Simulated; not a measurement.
# SiH3Br (singlet): wave-function methods side by side at distance Br1–H2 along a hydrogen transfer = 1.849 Å, cc-pVDZ, part 2 of 2

Gaussian basis; cc-pVDZ, core rule «outside noble gas», up to 19 orbitals frozen. The steps go on from the part before.

**8. CCSDT(Q) on UHF**

File in.yaml:

```yaml
crystal:
  periodic: [false, false, false]
  atoms:
    - {symbol: Br, position_ang: [-0.919720, 0.015876, 0.000000]}
    - {symbol: H, position_ang: [0.929280, 0.015876, 0.000000]}
    - {symbol: Si, position_ang: [2.369280, 0.015876, 0.000000]}
    - {symbol: H, position_ang: [2.981460, -0.858408, 1.090012]}
    - {symbol: H, position_ang: [2.981460, -0.858408, -1.090012]}
basis:
  gaussian: {orbitals: cc-pVDZ}
magnetization: {spin_polarized: true, initial_magnetization: 0}
correlation: {method: ccsdt_q, electrons: outside_noble_gas}
```

The run is started by

```sh
> dft run in.yaml --threads 1 --pin off --events-out ev --progress --plain --max-ram 2393MiB
```

The program printed, cut to the lines that bear on the results:

```text
Functional definition: HF
  name "HF"
  cite "Fock, Z. Phys. 61, 126 (1930) doi:10.1007/BF01340294"
  parent pbe
[...]
1140 factors; integrals over basis functions are off by at most 2.6e-7 eV
[...]
mean field -77905.27278357 eV, -2862.9659687057 hartree, gradient 2.2e-6 eV, S^2 0.911046; 12 other end points of the search recorded, 0 dependent functions left out
determinant -77905.27278357 eV, -2862.9659687057 hartree, with singles and doubles -77911.86762699 eV, -2863.2083247312 hartree
determinant -77904.12471404 eV, -2862.9237779285 hartree, with singles and doubles -77910.62294624 eV, -2863.1625835572 hartree
determinant -77904.10692822 eV, -2862.9231243119 hartree, with singles and doubles -77910.58818872 eV, -2863.1613062420 hartree
determinant -77904.13988215 eV, -2862.9243353465 hartree, with singles and doubles -77911.79308165 eV, -2863.2055852406 hartree
19 core orbitals not correlated: weight in the atoms' cores, before any rotation towards them, 1.000 or more for the frozen orbitals, at most 0.000 for the correlated occupied ones
reference -77905.27278357 eV, -2862.9659687057 hartree; 7, 7 occupied and 34, 34 virtual orbitals, 1140 factors
second order -5.48063141 eV of doubles, -0.00000000 eV of singles
cycle   1  -6.26980491 eV  change   -7.9e-1 eV  update   7.6e-2
[...]
cycle  33  -6.89866435 eV  change    3.3e-7 eV  update   1.0e-6
perturbative correction -0.04334586 eV, -0.0015929310 hartree
Total energy: -77912.21479378 eV, -2863.2210828754 hartree
```

Wall time 80 s (1 thread of Arm Neoverse V2, shared host); peak memory 0.64 GiB.

From the report: ⟨S²⟩ of the determinant 0.911 (pure singlet: 0.00); correlation -6.9420 eV; T1 0.080; largest double amplitude 0.43. The determinant is far from a pure spin state, so its energy mixes those of several spin states (harmless only where they are near-degenerate, as at dissociation).

**9. CASSCF and MRCISD+Q, 2 electrons in 2 orbitals**

Changes to in.yaml since step 8:

```diff
@@ -10,3 +10,2 @@
   gaussian: {orbitals: cc-pVDZ}
-magnetization: {spin_polarized: true, initial_magnetization: 0}
-correlation: {method: ccsdt_q, electrons: outside_noble_gas}
+correlation: {method: fic_mrcisd_q, electrons: outside_noble_gas, active_space: {window: {electrons: 2, orbitals: 2}}}
```

Same command.

The program printed, cut to the lines that bear on the results:

```text
Functional definition: HF
  name "HF"
  cite "Fock, Z. Phys. 61, 126 (1930) doi:10.1007/BF01340294"
  parent pbe
[...]
631 factors; integrals over basis functions are off by at most 1.3e-3 eV
[...]
mean field -77904.13984315 eV, -2862.9243339132 hartree, gradient 2.6e-6 eV, S^2 0.000000; 1 other end points of the search recorded, 0 dependent functions left out; unrestricted orbitals would lower it
reference -77904.13984315 eV, -2862.9243339132 hartree; 26, 26 occupied and 34, 34 virtual orbitals, 631 factors
state -77905.38218845 eV, -2862.9699892607 hartree
contracted CI cycle   1: correlation 0.00000000 eV, 0.0000000000 hartree, residual 1.95e1 eV
contracted CI cycle   2: correlation -5.96977505 eV, -0.2193851866 hartree, residual 2.54e0 eV
contracted CI cycle   3: correlation -6.09376083 eV, -0.2239415799 hartree, residual 5.72e-1 eV
contracted CI cycle   4: correlation -6.10011120 eV, -0.2241749518 hartree, residual 1.47e-1 eV
contracted CI cycle   5: correlation -6.10059446 eV, -0.2241927112 hartree, residual 4.80e-2 eV
contracted CI cycle   6: correlation -6.10064608 eV, -0.2241946084 hartree, residual 1.65e-2 eV
contracted CI cycle   7: correlation -6.10065218 eV, -0.2241948323 hartree, residual 5.84e-3 eV
contracted CI cycle   8: correlation -6.10065309 eV, -0.2241948659 hartree, residual 2.52e-3 eV
contracted CI cycle   9: correlation -6.10065326 eV, -0.2241948720 hartree, residual 1.01e-3 eV
state -77905.38218845 eV, -2862.9699892607 hartree; corrected -77912.15700303 eV, -2863.2189591046 hartree
Total energy: -77912.15700303 eV, -2863.2189591046 hartree
```

It took 2.6 s on 1 thread of Arm Neoverse V2, shared host.

From the report: 4 determinants; active occupations 1.63, 0.37.

**10. CASSCF and NEVPT2, 2 electrons in 2 orbitals**

Changes to in.yaml since step 9:

```diff
@@ -10,2 +10,2 @@
   gaussian: {orbitals: cc-pVDZ}
-correlation: {method: fic_mrcisd_q, electrons: outside_noble_gas, active_space: {window: {electrons: 2, orbitals: 2}}}
+correlation: {method: sc_nevpt2, electrons: outside_noble_gas, active_space: {window: {electrons: 2, orbitals: 2}}}
```

Launched as before.

The program printed:

```text
Functional definition: HF
  name "HF"
  cite "Fock, Z. Phys. 61, 126 (1930) doi:10.1007/BF01340294"
  parent pbe
  exchange = exact_x
  correlation = 0
631 factors; integrals over basis functions are off by at most 1.3e-3 eV
mean field evaluation 1: about -77902.4811 eV, gradient 1.8e1 eV
mean field evaluation 2: about -77902.4825 eV, gradient 1.8e1 eV
mean field evaluation 4: about -77904.0981 eV, gradient 1.6e0 eV
mean field evaluation 8: about -77904.1395 eV, gradient 1.5e-1 eV
mean field evaluation 16: about -77901.1966 eV, gradient 2.4e1 eV
mean field -77904.13984315 eV, -2862.9243339132 hartree, gradient 2.6e-6 eV, S^2 0.000000; 1 other end points of the search recorded, 0 dependent functions left out; unrestricted orbitals would lower it
reference -77904.13984315 eV, -2862.9243339132 hartree; 26, 26 occupied and 34, 34 virtual orbitals, 631 factors
state -77905.38218845 eV, -2862.9699892607 hartree
state -77905.38218845 eV, -2862.9699892607 hartree; corrected -77911.06657277 eV, -2863.1788865315 hartree
Total energy: -77911.06657277 eV, -2863.1788865315 hartree
```

Run time: 2.2 s. Hardware: 1 thread of Arm Neoverse V2, shared host.

From the report: 4 determinants; active occupations 1.63, 0.37.

**11. CASSCF and NEVPT2, 14 electrons in 11 orbitals**

Changes to in.yaml since step 10:

```diff
@@ -10,2 +10,2 @@
   gaussian: {orbitals: cc-pVDZ}
-correlation: {method: sc_nevpt2, electrons: outside_noble_gas, active_space: {window: {electrons: 2, orbitals: 2}}}
+correlation: {method: sc_nevpt2, electrons: outside_noble_gas, active_space: {window: {electrons: 14, orbitals: 11}, shells: [{species: Br, l: s, shell: 4}, {species: Br, l: p, shell: 4}, {species: H, l: s, shell: 1}, {species: Si, l: s, shell: 3}, {species: Si, l: p, shell: 3}]}}
```

Same command.

The program printed:

```text
Functional definition: HF
  name "HF"
  cite "Fock, Z. Phys. 61, 126 (1930) doi:10.1007/BF01340294"
  parent pbe
  exchange = exact_x
  correlation = 0
1140 factors; integrals over basis functions are off by at most 2.6e-7 eV
mean field evaluation 1: about -77902.4807 eV, gradient 1.8e1 eV
mean field evaluation 2: about -77902.4824 eV, gradient 1.8e1 eV
mean field evaluation 4: about -77904.0982 eV, gradient 1.6e0 eV
mean field evaluation 8: about -77904.1395 eV, gradient 1.5e-1 eV
mean field evaluation 16: about -77901.1966 eV, gradient 2.4e1 eV
mean field -77904.13988215 eV, -2862.9243353465 hartree, gradient 2.9e-6 eV, S^2 0.000000; 1 other end points of the search recorded, 0 dependent functions left out; unrestricted orbitals would lower it
reference -77904.13988215 eV, -2862.9243353465 hartree; 26, 26 occupied and 34, 34 virtual orbitals, 1140 factors
state -77906.65096497 eV, -2863.0166159379 hartree
state -77906.65096497 eV, -2863.0166159379 hartree; corrected -77910.77280643 eV, -2863.1680908178 hartree
Total energy: -77910.77280643 eV, -2863.1680908178 hartree
Checks for a lower state left out: starts, orbital_swaps
```

Run time: 10 s. Hardware: 1 thread of Arm Neoverse V2, shared host.

From the report: 54,692 determinants; active occupations 2.00, 2.00, 2.00, 1.99, 1.98, 1.97, 1.65, 0.35, 0.03, 0.02, 0.02.

**12. How many determinants matter**

Natural occupations of the CASSCF valence state about the gap (report; correlated orbitals 3 to 11): 1.999, 1.985, 1.978, 1.972, 1.649, 0.353, 0.026, 0.023, 0.015. The count of effectively unpaired electrons, Σ n²(2 − n)², is 0.68; a single determinant of this spin has 0.

**13. All levels against the top one**

The yardstick is RCCSDT(Q), where the cluster series has nearly closed. Rows without a time come out of other runs: HF, MP2 and CCSD of CCSD(T), CCSDT of CCSDT(Q), CASSCF and MRCISD of the multireference runs.

Differences are taken before rounding.

| method | energy from the lowest RHF (kJ/mol) | from RCCSDT(Q) (kJ/mol) | time |
| --- | --- | --- | --- |
| RHF | 0.0 | +780.1 |  |
| UHF | -109.3 | +670.8 |  |
| RMP2 | -630.9 | +149.2 |  |
| UMP2 | -638.1 | +142.0 |  |
| CISD | -654.9 | +125.2 | 1.8 s |
| RCCSD | -738.7 | +41.4 |  |
| UCCSD | -747.5 | +32.6 |  |
| RCCSD(T) | -772.2 | +7.9 | 2.2 s |
| UCCSD(T) | -761.9 | +18.2 | 16 s |
| BCCD(T) | -770.3 | +9.8 | 2.1 s |
| RCCSDT | -776.2 | +3.9 |  |
| UCCSDT | -774.9 | +5.2 |  |
| RCCSDT(Q) | -780.1 | 0 | 15 s |
| UCCSDT(Q) | -779.1 | +1.0 | 80 s |
| CASSCF pair | -119.9 | +660.2 |  |
| NEVPT2 pair | -668.3 | +111.8 | 2.2 s |
| MRCISD pair | -708.5 | +71.6 |  |
| MRCISD+Q pair | -773.5 | +6.5 | 2.6 s |
| CASSCF valence | -242.3 | +537.8 |  |
| NEVPT2 valence | -640.0 | +140.1 | 10 s |

Among the levels timed on like hardware and quicker than the yardstick, those that no quicker one beats, quickest first: CISD (1.8 s, +125.2 kJ/mol); BCCD(T) (2.1 s, +9.8 kJ/mol); RCCSD(T) (2.2 s, +7.9 kJ/mol); MRCISD+Q pair (2.6 s, +6.5 kJ/mol).

**14. Results**

The summary covers parts 1 to 2.

| quantity | value |
| --- | --- |
| RCCSDT(Q) below the RHF energy | -8.0850 eV |
| RMP2 from RCCSDT(Q) | +149.2 kJ/mol |
| UMP2 from RCCSDT(Q) | +142.0 kJ/mol |
| RCCSD from RCCSDT(Q) | +41.4 kJ/mol |
| RCCSD(T) from RCCSDT(Q) | +7.9 kJ/mol |
| UCCSD(T) from RCCSDT(Q) | +18.2 kJ/mol |
| UCCSDT(Q) from RCCSDT(Q) | +1.0 kJ/mol |
| NEVPT2 pair from RCCSDT(Q) | +111.8 kJ/mol |
| MRCISD+Q pair from RCCSDT(Q) | +6.5 kJ/mol |
| NEVPT2 valence from RCCSDT(Q) | +140.1 kJ/mol |
| levels within 1 kcal/mol (43 meV) | RCCSDT, UCCSDT(Q) |
| T1 diagnostic | 0.037 |
| effectively unpaired electrons | 0.68 |

RCCSD(T) lands +7.9 kJ/mol from the yardstick (1.0 % of the correlation energy). CCSD(T) misses by +7.9 kJ/mol on the restricted determinant and by +18.2 kJ/mol on the unrestricted one; the two need not hold the same state or core. The occupations show some static correlation. Of the multireference levels listed MRCISD+Q pair comes nearest in total energy (+6.5 kJ/mol), which doesn't show that its space is the better one. These misses are within one basis, not against nature.

MRCISD+Q pair reaches 6.5 kJ/mol from the reference in 2.6 s, where RCCSDT(Q) took 15 s; the quickest level in the cost chart, CISD, takes 1.8 s and misses by 125.2 kJ/mol.
